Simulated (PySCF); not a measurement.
# 2-amino-1-fluorobenzene: NMR shifts

What NMR shifts should 2-amino-1-fluorobenzene (`Nc1ccccc1F`) show?

The runs use PySCF 2.14.0, with density-fitted response routines of our own; the level of theory stands in each step. All values are computed, except where a source is named. Atoms count from 0, in the outputs and in this text.

**Experimental background.**

Viesser, Ducati, Tormena, Autschbach, PCCP 2018 (ESI) reports, for a solution: 13C shift of C6 in CDCl3 against TMS 151.94 ppm.

G. Saielli, R. Bini, A. Bagno, Computational 19F NMR. 2. Organic compounds, RSC Adv. 2014, ESI (exp. from Berger-Braun-Kalinowski 1994 and Everett 1995) reports: 19F shift of F7 against CFCl3 (phase not stated) -135.9 ppm.

How close the calculation comes is told below.

### 1 The molecule as given

14 atoms, charge 0, multiplicity 1; geometry from: GFN2-xTB.

Bonds of the start (Å): N0–C1 1.37, C1–C2 1.40, C2–C3 1.38, C3–C4 1.38, C4–C5 1.39, C5–C6 1.38, C6–F7 1.36, C6–C1 1.40, N0–H8 1.01, N0–H9 1.01, C2–H10 1.08, C3–H11 1.08, C4–H12 1.08, C5–H13 1.08.

### 2 Nuclear shieldings: PBE0/pcSseg-1

Job settings and geometry (Å):

```
{"job": {"kind": "nmr", "xc": "PBE0", "basis": "pcSseg-1"}, "charge": 0, "multiplicity": 1}
N     -2.287275    -0.114053     0.045049
C     -0.913759    -0.064283     0.040093
C     -0.131060    -1.140680     0.458968
C      1.247312    -1.092588     0.374460
C      1.886628     0.028051    -0.127677
C      1.134731     1.114208    -0.545873
C     -0.237476     1.053742    -0.456857
F     -0.978982     2.126478    -0.851111
H     -2.767962     0.766422    -0.043985
H     -2.718619    -0.786818     0.655810
H     -0.624257    -2.018210     0.850957
H      1.828382    -1.939120     0.707961
H      2.962386     0.060992    -0.193200
H      1.599272     2.005387    -0.936761
```

Method: GIAO PBE0/pcSseg-1 NMR shielding, non-relativistic, gas phase.

Output:

```text
coarse grid: 12384 points
cycle   1  E = -386.2544433725  dE =  1.477e+00  |g| = 5.459e-01  |ddm| = 3.745e+00
cycle   2  E = -386.2134954083  dE =  4.095e-02  |g| = 7.172e-01  |ddm| = 1.089e+00
cycle   3  E = -386.3148506934  dE = -1.014e-01  |g| = 1.128e-01  |ddm| = 6.386e-01
cycle   4  E = -386.3179379337  dE = -3.087e-03  |g| = 3.818e-02  |ddm| = 1.475e-01
cycle   5  E = -386.3182873879  dE = -3.495e-04  |g| = 1.254e-02  |ddm| = 4.674e-02
cycle   6  E = -386.3183218298  dE = -3.444e-05  |g| = 3.224e-03  |ddm| = 1.426e-02
cycle   7  E = -386.3183241172  dE = -2.287e-06  |g| = 7.314e-04  |ddm| = 3.183e-03
final grid: 122080 points
cycle   8  E = -386.3685423913  dE = -3.438e-05  |g| = 7.858e-03  |ddm| = 4.356e-02
cycle   9  E = -386.3685366132  dE =  5.778e-06  |g| = 9.949e-03  |ddm| = 1.649e-02
cycle  10  E = -386.3685567375  dE = -2.012e-05  |g| = 1.352e-03  |ddm| = 9.141e-03
cycle  11  E = -386.3685570336  dE = -2.961e-07  |g| = 1.894e-04  |ddm| = 1.337e-03
cycle  12  E = -386.3685570384  dE = -4.806e-09  |g| = 9.506e-05  |ddm| = 2.199e-04
cycle  13  E = -386.3685570406  dE = -2.225e-09  |g| = 2.870e-05  |ddm| = 1.190e-04
cycle  14  E = -386.3685570409  dE = -2.163e-10  |g| = 5.624e-06  |ddm| = 3.142e-05
converged SCF energy = -386.3685570409

GIAO shielding tensors (ppm)
atom      isotropic    diamagn.    paramagn.     s11        s22        s33       span
  0 N      202.921     315.230    -112.309    171.765    193.333    243.664     71.899
  1 C       46.263     254.823    -208.560    -22.026     10.154    150.661    172.687
  2 C       68.046     253.650    -185.604    -19.057     61.284    161.910    180.966
  3 C       56.943     252.962    -196.019    -51.947     45.258    177.517    229.464
  4 C       65.687     254.347    -188.661    -33.188     55.424    174.825    208.013
  5 C       65.363     256.414    -191.051    -22.091     50.600    167.581    189.672
  6 C       27.656     249.183    -221.526    -34.307     34.099     83.177    117.484
  7 F      324.151     475.996    -151.845    257.818    314.690    399.944    142.126
  8 H       27.903      31.381      -3.478     19.663     28.302     35.744     16.081
  9 H       28.435      30.834      -2.399     21.378     26.806     37.120     15.741
 10 H       24.869      31.751      -6.882     21.079     24.886     28.642      7.564
 11 H       24.520      30.300      -5.780     21.296     25.387     26.877      5.581
 12 H       24.920      30.328      -5.408     21.529     26.422     26.808      5.279
 13 H       24.435      30.084      -5.649     21.187     24.705     27.413      6.226
```

It took 19 s on 1 thread, shared host.

Shifts follow as δ = σ(reference) − σ, with reference shieldings (ppm) from runs at the same level and on the same kind of geometry: 1H TMS 31.72, 13C TMS 186.9, 19F CFCl3 170.9, 15N NH3 267.7. The references are single molecules in the gas phase, so shifts against H2O, NH3, PH3, H3PO4 or CFCl3 are not on the usual liquid scales and can be off by tens of ppm. Atoms listed in one row are averaged.

```tsv
atoms	environment	σ (ppm)	δ (ppm)	δ scaled to CDCl3	measured
C6	aromatic carbon bearing fluorine	27.7	159.3	153.5	151.9 [a]
C1	aromatic carbon bearing nitrogen	46.3	140.7	135.4	–
C3	aromatic CH	56.9	130.0	124.9	–
C5	aromatic CH	65.4	121.6	116.7	–
C4	aromatic CH	65.7	121.2	116.4	–
C2	aromatic CH	68.0	118.9	114.1	–
H13	hydrogen on an aromatic CH	24.43	7.28	6.97	–
H11	hydrogen on an aromatic CH	24.52	7.20	6.89	–
H10	hydrogen on an aromatic CH	24.87	6.85	6.56	–
H12	hydrogen on an aromatic CH	24.92	6.80	6.51	–
H8, H9	hydrogen on an aniline-type nitrogen	28.17	3.55	–	–
N0	aniline-type nitrogen	202.9	64.8	–	–
F7	aryl fluorine	324.2	-153.2	–	-135.9 [b]
```

The scaled column applies a straight-line fit of computed shieldings to shifts measured in CDCl3, and one for carbons that bear F (root-mean-square error 0.16 ppm for H, 1.9 ppm for C).

Measured data from: [a] solution, CDCl3; Viesser, Ducati, Tormena, Autschbach, PCCP 2018 (ESI), against TMS; [b] G. Saielli, R. Bini, A. Bagno, Computational 19F NMR. 2. Organic compounds, RSC Adv. 2014, ESI (exp. from Berger-Braun-Kalinowski 1994 and Everett 1995), against CFCl3.

Charges from the same density, by scheme (e):

```tsv
atoms	Mulliken	IAO	Hirshfeld	ESP fit
N0	-0.40	-0.51	-0.20	-0.76
C1	-0.06	0.09	0.04	0.18
C2	-0.07	-0.20	-0.07	-0.23
C3	-0.07	-0.15	-0.06	-0.24
C4	-0.08	-0.18	-0.07	-0.11
C5	-0.13	-0.18	-0.07	-0.34
C6	0.35	0.24	0.06	0.30
F7	-0.30	-0.29	-0.09	-0.21
```

Mayer bond orders: N0–C1 1.20, C1–C2 1.33, C2–C3 1.47, C3–C4 1.44, C4–C5 1.40, C5–C6 1.49, C6–F7 0.88, C6–C1 1.30.

Ring of atoms C1, C2, C3, C4, C5, C6: NICS(0) -10.3, NICS(1) -10.7, NICS(1)zz -25.3 ppm (means of both faces).

### 3 Summary of results

| quantity | value |
| --- | --- |
| 13C shifts against TMS (PBE0/pcSseg-1) | 159.3, 140.7, 130.0, 121.6, 121.2, 118.9 ppm |
| 1H shifts against TMS (PBE0/pcSseg-1, means over atoms taken as alike) | 7.28, 7.20, 6.85, 6.80, 3.55 ppm |
| 15N shifts against NH3 (PBE0/pcSseg-1) | 64.8 ppm |
| 19F shifts against CFCl3 (PBE0/pcSseg-1) | -153.2 ppm |
| measured, and computed on the same scale | C6 δ 151.9, 159.3; F7 δ -135.9, -153.2 ppm |

At PBE0/pcSseg-1: The largest span, 229 ppm, is at C3, where the paramagnetic term is -196 ppm. The one measured 13C shift is missed by +7.3 ppm (computed less measured, unscaled). The one measured 19F shift is missed by -17.3 ppm (computed less measured, unscaled). Vibration, temperature and solvent are missing from the calculation, and it holds one conformer, so part of the miss against the measured shifts is not the functional's. NICS(1)zz of -25 ppm above the planar ring from C1 marks a diatropic (aromatic) ring current.
